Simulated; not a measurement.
# Dy3TaF2: one candidate of a structure search, part 3 of 3

Where does this trial cell of Dy3TaF2 go when cell and atoms are let free?

DFT PBE, scalar-relativistic, plane waves, PAW; 4f electrons in the core of a trivalent norm-conserving potential.

### Step 6. Spin check on a coarse mesh

input.yaml

```yaml
crystal:
  lattice:
    - [5.2591329927, 0.0, 0.0]
    - [-2.6295664964, 4.5545427736, 0.0]
    - [0.0, 0.0, 5.9054666855]
  atoms:
    - { symbol: Dy, position: [0.6666666667, 0.3333333333, 0.5] }
    - { symbol: Dy, position: [0.0, 0.0, 0.0] }
    - { symbol: Dy, position: [0.0, 0.0, 0.5] }
    - { symbol: Ta, position: [0.6666666667, 0.3333333333, 0.0], spin: 1.0 }
    - { symbol: F, position: [0.3333333333, 0.6666666667, 0.28041713] }
    - { symbol: F, position: [0.3333333333, 0.6666666667, 0.71958287] }
basis:
  ecutwfc: 630
kpoints:
  mp_grid: { grid: [6, 6, 4] }
hamiltonian:
  xc: pbe
  pseudopotentials:
    kind: paw
    paw: { Dy: "pseudopotentials/pbe/nc/lanthanide_3plus/Dy.nc.paw" }
scf:
  occupations: { method: gaussian, width: 0.1 }
  lower_state_search: "off"
output:
  forces: true
  stress: true
  eigenvalues: true
  populations: true
magnetization:
  spin_polarized: true
```

Run with:

```
dft run input.yaml --threads 1 --pin off --max-ram 2560MiB --backend cpu --events-out ev --progress --plain --runs-dir out
```

Output, cut to the lines that bear on the results:

```text
[...]
SCF converged after 33 iterations
Magnetization: 1.5554 μB (30.7777 up, 29.2223 down)
Absolute magnetization: 3.4046 μB (∫|ρ↑−ρ↓|, with the PAW one-centre terms)
Spin contamination: 0.7823 ħ² per cell (⟨S²⟩ above its minimum at these occupations)
[...]
        0.000000      -0.079912       0.000000
        0.000000       0.000000       1.949566
  P = ⅓ Tr σ = 0.5966 GPa (5.966 kbar)
--- Band table (eV; the first three rows and the last of 42) ---
[...]
--- Löwdin populations: 6 sites ---
  site symbol       q [e]    m [muB]
     0     Dy     10.7271    -0.3601
     1     Dy     10.7320     0.4863
     2     Dy     10.6660    -0.5306
     3     Ta     12.5817     1.9476
     4      F      7.5302    -0.0001
     5      F      7.5302    -0.0001
  spilling = 0.003882 (of n_electrons = 60.000000)
```

Run time: 1.9 min. Hardware: 1 thread of Arm Neoverse V2, shared host; peak memory 0.61 GiB.

Site by site:

```
atom  moment in the atom's sphere (μB)  Löwdin electrons
 Dy1                             -0.19             10.73
 Dy2                              0.27             10.73
 Dy3                             -0.28             10.67
 Ta4                              1.36             12.58
  F5                              0.00              7.53
  F6                              0.00              7.53
```

The Löwdin counts miss 0.23 of the 60 electrons, which the atomic orbitals do not span, so they are no charges.

The same cell is solved with trial moments on Ta. The largest site moment that stays is 1.36 μB and the cell's total 1.56 μB. The workflow keeps spin only above 0.25 μB on a site, so spin is kept from here on.

### Step 7. Full relaxation

The end of the coarse run is made exact in the group found at a tolerance of 0.06 Å and reduced to its primitive cell.

input.yaml

```yaml
crystal:
  lattice:
    - [5.2591329927, 0.0, 0.0]
    - [-2.6295664964, 4.5545427736, 0.0]
    - [0.0, 0.0, 5.9054666855]
  atoms:
    - { symbol: Dy, position: [0.6666666667, 0.3333333333, 0.5], spin: -0.21 }
    - { symbol: Dy, position: [0.0, 0.0, 0.0], spin: 0.3 }
    - { symbol: Dy, position: [0.0, 0.0, 0.5], spin: -0.31 }
    - { symbol: Ta, position: [0.6666666667, 0.3333333333, 0.0], spin: 1.49 }
    - { symbol: F, position: [0.3333333333, 0.6666666667, 0.28041713] }
    - { symbol: F, position: [0.3333333333, 0.6666666667, 0.71958287] }
basis:
  ecutwfc: 630
kpoints:
  mp_grid: { grid: [12, 12, 6] }
hamiltonian:
  xc: pbe
  pseudopotentials:
    kind: paw
    paw: { Dy: "pseudopotentials/pbe/nc/lanthanide_3plus/Dy.nc.paw" }
scf:
  occupations: { method: gaussian, width: 0.1 }
output:
  forces: true
  stress: true
  eigenvalues: true
  populations: true
  write_density: true
  write_potential: true
  elf: true
  volumetric_format: npy
magnetization:
  spin_polarized: true
relax:
  adjacent_minimum: "off"
  f_tol: 0.01
  max_steps: 80
  cell: { stress_tol: 0.05 }
```

Run with:

```
dft run input.yaml --threads 1 --pin off --max-ram 2560MiB --backend cpu --events-out ev --progress --plain --runs-dir out
```

Output:

```text
Warning: RAYON_NUM_THREADS=1 ignored (pool sized by the plan → 1); use --threads N
Dy: read from a norm-conserving record beside PAW files; such a site has no one-centre terms, and under a hybrid no exact exchange with its core (scaled_semilocal), whatever hamiltonian.pseudopotentials.frozen_core_exchange says
[... 10 set-up lines as earlier in the session ...]
Crystal: 6 atoms, lattice volume = 141.453 Å³
Basis set: ecut = 630 eV, 5077 PW (Γ), exchange–correlation on 90×90×100 points (8 copies of the dense FFT grid, shifted against one another)
Bands: 38, of which v1, the nominal top of the filled ones, is band 30 counted from 1 (29 counted from 0)
[... 1 set-up line as earlier in the session ...]
Space group: P-6m2 (ITA 187), of the structure as read, at distance tolerance 5.2e-5 Å
Magnetic group: BNS 187.209 (UNI 1439), of the structure as read, at distance tolerance 5.2e-5 Å
k-points: 76 of 864 (time reversal used)
[... 6 set-up lines as earlier in the session ...]
Initial density: superposition of atomic densities (chi_scale 0.1, normalization cell, long waves kept (reshape's long-wave potential 0.09 eV rms))
Starting moments: Σ|m| = 2.31 μB on 4 of 6 sites
[... 2 set-up lines as earlier in the session ...]
SCF iter   1: F=—  HF=-15171.966185 eV  |F-HF|=—  |Δ(HF+E_count)|=         —  Δρ=2.77e-1 (↑2.76e-1 ↓2.77e-1)  dr2=6.98e2  dr2_m=8.92e-2  M=0.713 μB ∫|m|=1.285 μB  β_m=0.30  ethr=3.10e-3  ⟨swp⟩=8.4  Hψ=31203  notcnv=0
Mixer restart at iter 1: flushing history
preconditioner: auto → Kerker (q_TF=auto, 2.365 Å⁻¹)  [metal: Δε(μ)=0.001 eV  Ē_g=5.052 eV  σ=0.100 eV  W_gap=0.01  n_scr=22 (ndim 8)  ℏωp=16.5 eV  f_vac=0.000  D(μ)=4.07/eV (n_scr^D=22)]
spin=Collinear: Kerker preconditioning applied to the charge; magnetization (m = ρ↑ − ρ↓) channel mixes plain (no charge-response kernel on spin).
SCF iter   2: F=—  HF=-15090.542093 eV  |F-HF|=—  |Δ(HF+E_count)|=    8.14e1  Δρ=7.78e-2 (↑7.69e-2 ↓7.78e-2)  dr2=2.39e1  dr2_m=4.03e-2  M=1.181 μB ∫|m|=1.563 μB  β_m=0.28  ethr=3.10e-3  ⟨swp⟩=12.0  Hψ=43976  notcnv=1  defer=355
SCF iter   3: F=—  HF=-15087.091858 eV  |F-HF|=—  |Δ(HF+E_count)|=    3.45e0  Δρ=3.44e-2 (↑3.41e-2 ↓3.44e-2)  dr2=8.23e0  dr2_m=2.47e-2  M=1.203 μB ∫|m|=1.618 μB  β_m=0.60  ethr=3.10e-3  ⟨swp⟩=5.9  Hψ=15167  notcnv=0  defer=294
SCF iter   4: F=—  HF=-15086.259353 eV  |F-HF|=—  |Δ(HF+E_count)|=   8.33e-1  Δρ=3.11e-2 (↑2.79e-2 ↓3.11e-2)  dr2=9.40e0  dr2_m=1.24e-2  M=1.408 μB ∫|m|=2.080 μB  β_m=0.63  ethr=3.10e-3  ⟨swp⟩=7.6  Hψ=17058  notcnv=0  defer=296
SCF iter   5: F=—  HF=-15085.628544 eV  |F-HF|=—  |Δ(HF+E_count)|=   6.31e-1  Δρ=1.08e-2 (↑1.03e-2 ↓1.08e-2)  dr2=2.09e0  dr2_m=4.28e-3  M=1.355 μB ∫|m|=2.181 μB  β_m=0.81  ethr=3.10e-3  ⟨swp⟩=4.8  Hψ=10666  notcnv=0  defer=258
SCF iter   6: F=—  HF=-15085.538482 eV  |F-HF|=—  |Δ(HF+E_count)|=   9.01e-2  Δρ=1.76e-2 (↑1.65e-2 ↓1.76e-2)  dr2=2.17e0  dr2_m=3.22e-3  M=1.246 μB ∫|m|=2.513 μB  β_m=0.80  ethr=3.10e-3  ⟨swp⟩=5.5  Hψ=11750  notcnv=0  defer=250
SCF iter   7: F=—  HF=-15085.321529 eV  |F-HF|=—  |Δ(HF+E_count)|=         —  Δρ=4.95e-3 (↑4.95e-3 ↓4.94e-3)  dr2=3.14e-1  dr2_m=6.87e-3  M=1.363 μB ∫|m|=2.830 μB  β_m=0.80  ethr=3.10e-3  ⟨swp⟩=3.9  Hψ=9949  notcnv=0  defer=241
Mixer restart at iter 7: flushing history
SCF iter   8: F=—  HF=-15085.299551 eV  |F-HF|=—  |Δ(HF+E_count)|=   2.20e-2  Δρ=6.95e-3 (↑6.95e-3 ↓6.89e-3)  dr2=1.56e-1  dr2_m=3.24e-3  M=1.406 μB ∫|m|=3.011 μB  β_m=0.60  ethr=5.23e-4  ⟨swp⟩=5.3  Hψ=13694  notcnv=0  defer=262
SCF iter   9: F=—  HF=-15085.274700 eV  |F-HF|=—  |Δ(HF+E_count)|=   2.49e-2  Δρ=2.26e-3 (↑2.25e-3 ↓2.26e-3)  dr2=5.36e-2  dr2_m=2.60e-3  M=1.411 μB ∫|m|=3.090 μB  β_m=0.71  ethr=2.60e-4  ⟨swp⟩=3.1  Hψ=9958  notcnv=0  defer=229
SCF iter  10: F=—  HF=-15085.271227 eV  |F-HF|=—  |Δ(HF+E_count)|=   3.47e-3  Δρ=1.43e-3 (↑9.46e-4 ↓1.43e-3)  dr2=1.72e-2  dr2_m=9.61e-4  M=1.422 μB ∫|m|=3.287 μB  β_m=0.85  ethr=8.94e-5  ⟨swp⟩=3.0  Hψ=9370  notcnv=0  defer=231
SCF iter  11: F=—  HF=-15085.270699 eV  |F-HF|=—  |Δ(HF+E_count)|=   5.28e-4  Δρ=5.02e-4 (↑4.15e-4 ↓5.02e-4)  dr2=1.89e-3  dr2_m=1.49e-4  M=1.427 μB ∫|m|=3.440 μB  β_m=0.93  ethr=2.86e-5  ⟨swp⟩=3.5  Hψ=11008  notcnv=0  defer=235
SCF iter  12: F=—  HF=-15085.271404 eV  |F-HF|=—  |Δ(HF+E_count)|=   7.05e-4  Δρ=2.46e-4 (↑2.46e-4 ↓8.75e-5)  dr2=2.88e-4  dr2_m=2.08e-5  M=1.432 μB ∫|m|=3.519 μB  β_m=0.96  ethr=3.15e-6  ⟨swp⟩=3.7  Hψ=12317  notcnv=0  defer=227
SCF iter  13: F=—  HF=-15085.271485 eV  |F-HF|=—  |Δ(HF+E_count)|=   8.05e-5  Δρ=6.86e-5 (↑5.15e-5 ↓6.86e-5)  dr2=4.95e-5  dr2_m=1.79e-6  M=1.432 μB ∫|m|=3.545 μB  β_m=0.98  ethr=4.79e-7  ⟨swp⟩=4.0  Hψ=11468  notcnv=0  defer=224
SCF iter  14: F=—  HF=-15085.271503 eV  |F-HF|=—  |Δ(HF+E_count)|=   1.77e-5  Δρ=4.46e-5 (↑2.75e-5 ↓4.46e-5)  dr2=3.25e-5  dr2_m=4.74e-7  M=1.430 μB ∫|m|=3.552 μB  β_m=0.99  ethr=8.25e-8  ⟨swp⟩=3.1  Hψ=10037  notcnv=0  defer=221
SCF iter  15: F=—  HF=-15085.271503 eV  |F-HF|=—  |Δ(HF+E_count)|=   7.30e-8  Δρ=1.15e-5 (↑8.51e-6 ↓1.15e-5)  dr2=1.15e-6  dr2_m=2.62e-8  M=1.430 μB ∫|m|=3.555 μB  β_m=1.00  ethr=5.42e-8  ⟨swp⟩=2.7  Hψ=8331  notcnv=0  defer=220
SCF iter  16: F=—  HF=-15085.271503 eV  |F-HF|=—  |Δ(HF+E_count)|=   1.01e-7  Δρ=3.05e-6 (↑2.23e-6 ↓3.05e-6)  dr2=4.44e-8  dr2_m=3.73e-9  M=1.429 μB ∫|m|=3.556 μB  β_m=1.00  ethr=1.91e-9  ⟨swp⟩=3.8  Hψ=12444  notcnv=0  defer=220
iter 17 did not close the SCF: its close was put off until two iterations running show no level that it waits for move by more than its bar (scf_convergence_deferred on its scf_iter line)
SCF iter  17: F=-15085.271503 eV  HF=-15085.271503 eV  |F-HF|=2.55e-11  |Δ(HF+E_count)|=   1.63e-8  Δρ=9.04e-7 (↑8.28e-7 ↓9.04e-7)  dr2=4.44e-9  dr2_m=2.02e-10  M=1.429 μB ∫|m|=3.556 μB  β_m=1.00  ethr=7.40e-11  ⟨swp⟩=32.1  Hψ=76352  notcnv=0
iter 18 did not close the SCF: its close was put off until two iterations running show no level that it waits for move by more than its bar (scf_convergence_deferred on its scf_iter line)
SCF iter  18: F=-15085.271503 eV  HF=-15085.271503 eV  |F-HF|=6.98e-9  |Δ(HF+E_count)|=   1.93e-9  Δρ=9.06e-7 (↑9.06e-7 ↓7.96e-7)  dr2=7.63e-9  dr2_m=6.42e-11  M=1.429 μB ∫|m|=3.556 μB  β_m=0.84  ethr=7.39e-12  ⟨swp⟩=9.5  Hψ=41323  notcnv=0
SCF iter  19: F=-15085.271503 eV  HF=-15085.271503 eV  |F-HF|=7.28e-11  |Δ(HF+E_count)|=  7.93e-10  Δρ=1.81e-7 (↑1.40e-7 ↓1.81e-7)  dr2=1.40e-10  dr2_m=1.29e-11  M=1.429 μB ∫|m|=3.556 μB  ethr=7.39e-12  ⟨swp⟩=9.4  Hψ=38322  notcnv=0
SCF 1 converged in 19 iterations: F = -15085.271503 eV  dr2 = 1.40e-10
relax step   1: F+E_penalty+E_count = -15085.27150269 eV  Δ(F+E_penalty+E_count) = +0.000e0 eV  max|allowed force component| = 1.066e-1 eV/Å  Δτ_max = 0.0000 Å  P = +0.514 GPa  Ω = 141.453 Å³  (19 SCF iters, dr2 threshold 1.00e-7 eV, accepted)
[... 20 lines left out ...]
relax step   2: F+E_penalty+E_count = -15085.28107485 eV  Δ(F+E_penalty+E_count) = -9.572e-3 eV  max|allowed force component| = 1.784e-2 eV/Å  Δτ_max = 0.0091 Å  P = +0.037 GPa  Ω = 143.324 Å³  energy of the carried Pulay correction = -8.066e-4 eV  (11 SCF iters, dr2 threshold 6.00e-7 eV, accepted)
[... 16 lines left out ...]
relax step   3: F+E_penalty+E_count = -15085.28253511 eV  Δ(F+E_penalty+E_count) = -1.460e-3 eV  max|allowed force component| = 1.501e-2 eV/Å  Δτ_max = 0.0074 Å  P = -0.007 GPa  Ω = 143.463 Å³  energy of the carried Pulay correction = -8.659e-4 eV  (10 SCF iters, dr2 threshold 4.41e-7 eV, accepted)
[... 16 lines left out ...]
relax step   4: F+E_penalty+E_count = -15085.28268696 eV  Δ(F+E_penalty+E_count) = -1.518e-4 eV  max|allowed force component| = 9.539e-4 eV/Å  Δτ_max = 0.0061 Å  P = +0.018 GPa  Ω = 143.359 Å³  energy of the carried Pulay correction = -8.216e-4 eV  (11 SCF iters, dr2 threshold 1.41e-8 eV, accepted)
[... 11 lines left out ...]
relax step   5: F+E_penalty+E_count = -15085.28368391 eV  Δ(F+E_penalty+E_count) = -9.970e-4 eV  max|allowed force component| = 8.594e-4 eV/Å  Δτ_max = 0.0000 Å  P = +0.033 GPa  Ω = 143.359 Å³  stress off target by 4.01e-2 GPa  SCF on the basis re-selected at this cell (its energy is not comparable with the rows above)  (6 SCF iters)
basis re-selected at this cell: Δ(F+E_penalty+E_count) = -9.970e-4 eV, ΔP = +0.015 GPa vs the last step (what re-selecting the basis moved, of the pressure what is left beyond the Pulay correction that the steps carried, after the strain that the cell walked since its last selection, with what the two solves' SCF thresholds leave and, on support functions, any second-order correction that the steps lacked; it is no measure of the basis error at this ecutwfc). This SCF's stress stands 4.01e-2 GPa from its target on what of the cell is left free (relax.cell.stress_tol is 5.00e-2 GPa) and its largest allowed force component is 8.59e-4 eV/Å (relax.f_tol is 1.00e-2 eV/Å): within both
SCF converged after 6 iterations
Magnetization: 1.5699 μB (30.7849 up, 29.2151 down)
Absolute magnetization: 3.8218 μB (∫|ρ↑−ρ↓|, with the PAW one-centre terms)
Spin contamination: 0.9936 ħ² per cell (⟨S²⟩ above its minimum at these occupations)
Per-site moments (μB) at R_I (Å): [(-0.22749824769425575, 1.2339301816057295), (0.29963521256239695, 1.2339301816057295), (-0.34424246815615817, 1.2339301816057295), (1.5136175727710066, 1.2339301816057295), (-0.00761909233092206, 1.1026431641044745), (-0.007619092330922055, 1.1026431641044745)]
Free energy (F): -15085.283684 eV
Harris-Foulkes:  -15085.283684 eV  (|F-HF|=1.82e-11)
Internal energy: -15085.249553 eV  (E = F + TS)
E sigma→0 (E₀):  -15085.266618 eV
Entropy (-TS):   -0.034131 eV (-5.689 meV/atom)
Fermi energy:    9.094692 eV
--- Per-component energies (eV) ---
  E_band       = -645.894445
  E_kinetic    = 1638.489667
  E_local      = -3697.790409  (includes V_loc(G=0)·N_el)
  E_nonlocal   = 234.316428
  E_hartree    = 1213.440755
  E_xc         = -1267.604258
  E_vxc        = -1006.301203  (∫ρ·V_xc dr)
  E_paw        = -8795.240933  (= ΣΔE_a)
  E_vpaw       = -241.491216  (= ΣTr[D̂ρ^β])
  E_aug_tail   = 0.000792  (compensation charges beyond the density's cutoff)
  E_ewald      = -4410.861594
  E_smearing   = -0.034131  (= −TS)
  E_closure    = 0.000000  (closes the sum)
  Σ components = -15085.283684   (vs F -15085.283684, Δ=0.00e0)
--- Forces (eV/Å), atoms counted from 1 ---
  atom   1  Dy    -0.00000000     0.00000000     0.00000000
  atom   2  Dy    -0.00000000    -0.00000000     0.00000000
  atom   3  Dy    -0.00000000     0.00000000     0.00000000
  atom   4  Ta     0.00000000     0.00000000     0.00000000
  atom   5  F     -0.00000000    -0.00000000    -0.00085944
  atom   6  F      0.00000000    -0.00000000     0.00085944
  max |Σ_I F_I| component: 4.86e-17 eV/Å
--- Stress (GPa, compression-positive) ---
        0.040114      -0.000000       0.000000
       -0.000000       0.040114       0.000000
        0.000000       0.000000       0.018738
  P = ⅓ Tr σ = 0.0330 GPa (0.330 kbar)
--- Band table (eV; the first three rows and the last of 152) ---
  k-point 0 ↑: bands = ["-59.0250", "-38.8430", "-38.4884", "-38.2380", "-25.7204", "-25.7204", "-25.5703", "-15.1362", "-14.9388", "-14.9388", "-14.1603", "-14.1265", "-14.1265", "-14.0219", "-14.0219", "-13.5645", "-12.6728", "-12.4623", "4.5564", "5.1898", "5.2210", "5.2210", "5.6995", "5.6995", "6.7033", "7.6696", "7.7185", "7.7185", "8.4313", "9.1246", "9.1246", "9.2603", "10.3440", "10.3440", "10.8890", "10.8890", "11.0972", "11.6682"]
[... 3 lines left out ...]
--- Relaxed structure (4 steps of the walk, 4 accepted, 1 SCFs on fresh bases) ---
  F+E_penalty+E_count = -15085.28368391 eV   max|allowed force component| = 8.594e-4 eV/Å   (the final SCF, on the basis selected at the relaxed cell)
  cell:  # Å, volume = 143.3594 Å³
    - [5.260165230936859, 2.8873094855929684e-11, 0.0]
    - [-2.6300826154934343, 4.555436718080522, 0.0]
    - [0.0, 0.0, 5.982691789603538]
  atoms:
    - { symbol: Dy, position: [0.6666666666666667, 0.3333333333333333, 0.49999999999999994] }
    - { symbol: Dy, position: [-4.7968290616309015e-35, -2.349815935138265e-36, 0.0] }
    - { symbol: Dy, position: [5.382336559951324e-34, 7.306059902173245e-34, 0.49999999999999994] }
    - { symbol: Ta, position: [0.6666666666666667, 0.3333333333333333, 0.0] }
    - { symbol: F, position: [0.33333333333333326, 0.6666666666666665, 0.27659936102106075] }
    - { symbol: F, position: [0.33333333333333326, 0.6666666666666665, 0.7234006389789392] }
--- Löwdin populations: 6 sites ---
  site symbol       q [e]    m [muB]
     0     Dy     10.7101    -0.4322
     1     Dy     10.7165     0.5133
     2     Dy     10.6662    -0.6397
     3     Ta     12.6008     2.1352
     4      F      7.5357    -0.0088
     5      F      7.5357    -0.0088
  spilling = 0.003917 (of n_electrons = 60.000000)
```

It took 17 min on 1 thread of Arm Neoverse V2, shared host; peak memory 1.3 GiB.

Relaxation path:

```
step  energy from step 1 (eV/cell)  largest force component (eV/Å)  pressure (GPa)  volume (Å³)
   1                        0.0000                          0.1066            0.51       141.45
   2                       -0.0096                          0.0178            0.04       143.32
   3                       -0.0110                          0.0150           -0.01       143.46
   4                       -0.0112                          0.0010            0.02       143.36
   5                       -0.0122                          0.0009            0.03       143.36
```

Step 1 is the start. Step 5 repeats the geometry before it on a plane-wave basis chosen anew for that cell, so its energy need not be comparable with the rows above.

|  | before | after | change |
| --- | --- | --- | --- |
| a (Å) | 5.259 | 5.260 | 0.0 % |
| b (Å) | 5.259 | 5.260 | 0.0 % |
| c (Å) | 5.905 | 5.983 | +1.3 % |
| volume (Å³/atom) | 23.58 | 23.89 | +1.3 % |
| shortest distance (Å) | 2.593 | 2.673 | +3.1 % |
| space group (0.01 Å) | P-6m2 | P-6m2 | same |

The run keeps the 12 symmetry operations of the start, so it could not have lowered the symmetry.

By site:

```
atom  moment in the atom's sphere (μB)  Löwdin electrons
 Dy1                             -0.23             10.71
 Dy2                              0.30             10.72
 Dy3                             -0.34             10.67
 Ta4                              1.51             12.60
  F5                             -0.01              7.54
  F6                             -0.01              7.54
```

The Löwdin counts miss 0.23 of the 60 electrons, which the atomic orbitals do not span, so they are no charges.

Density in a lattice plane of the grid's cell (edges 5.26 and 5.98 Å, at 0.333 of the third edge), which holds Dy and Ta.

Ten even steps from ' ' (0.05 e/Å³) to '@' (4.45 e/Å³):
```
                      ::++@@@@@@@@**::      
                      ..::++####++--..      
                          ..::::....        
                                            
                                            
                                            
                          ..::::....        
                        ::==++**++--..      
                      ..==**++==++++::      
                      ::++++::..==**--..    
                      ..==**++==++++::      
                        ::==++**++--..      
                          ..::::....        
                                            
                                            
                                            
                          ..::::....        
                      ..::++####++--..      
                      ::++@@@@@@@@**::      
                      ::**@@%%##@@%%--..    
```
Columns run along the first of these edges and rows up along the second, over one cell in 22 and 20 even steps from the bottom left corner. Atoms in the plane (fractional): Dy at (0.67, 0.50), Ta at (0.67, 0.00).

ELF in the same plane.

Ten even steps from '0' (0.04) to '9' (0.85):
```
3100000233357744686333
3100000233235788863234
3100001244322455432344
2100001235443222233454
2100001234443322334444
2100001133221122111233
2100000122113577642112
1000000111148999995211
1000000111279854798411
1000000011389600499510
1000000111279854798411
1000000111148999995211
2100000122113577642112
2100001133221122111233
2100001234443322334444
2100001235443222233454
3100001244322455432344
3100000233235788863234
3100000233357744686333
2100000233368600487433
```
Columns run along the first of these edges and rows up along the second, over one cell in 22 and 20 even steps from the bottom left corner. Atoms in the plane (fractional): Dy at (0.67, 0.50), Ta at (0.67, 0.00).

Both are smooth fields of the valence electrons: close to the nuclei they are not physical.

Spin density (up less down) in a lattice plane of the grid's cell (edges 5.26 and 5.98 Å, at 0.333 of the third edge), which holds Dy and Ta.

Ten even steps from ' ' (-0.05 e/Å³) to '@' (0.32 e/Å³):
```
::............::::--++####********####++==--
::..............::::--==++**%%@@##++==----::
..................::::::--==****++--::::::..
........................::::------::::......
..........................::::::::::........
............................::::............
    ........          ................      
                                            
                                            
                          ........          
                                            
                                            
    ........          ................      
............................::::............
..........................::::::::::........
........................::::------::::......
..................::::::--==****++--::::::..
::..............::::--==++**%%@@##++==----::
::............::::--++####********####++==--
::::..........::--==**%%@@**==++++@@@@##==--
```
Columns run along the first of these edges and rows up along the second, over one cell in 22 and 20 even steps from the bottom left corner. Atoms in the plane (fractional): Dy at (0.67, 0.50), Ta at (0.67, 0.00).

Outside the cores ELF peaks at 0.82 in the shell around F, 0.6 Å from F; 0.76 between the atoms, 1.9 Å from Ta.

### Step 8. Outcome

What follows sums up all 3 parts. Changes of volume or cell count from the first structure of part 1.

| quantity | value |
| --- | --- |
| symmetry at the end (tolerance 0.05 Å) | space group P-6m2 (No. 187) |
| conventional cell | a = 5.260 Å, b = 5.260 Å, c = 5.983 Å, α = 90.00°, β = 90.00°, γ = 120.00° |
| volume | 23.89 Å³/atom |
| energy over the elements (uncorrected; H, N, O, F and Cl as molecules) | +0.27 eV/atom |
| gap on the mesh | none (metal) |
| total moment | 1.57 μB/cell |

The space group P-6m2 (No. 187) is kept, and the volume per atom grows by 24.1 % from the first guess. The formation energy is positive, so the separate elements lie lower. No finished test with a distortion of lower symmetry is shown, so the end may be a saddle point. Spin-orbit coupling is left out for Dy, Ta. The lanthanide's 4f electrons sit in the core of its potential, so it is trivalent by construction and shows no f bands or moments. Other magnetic orders were not searched.

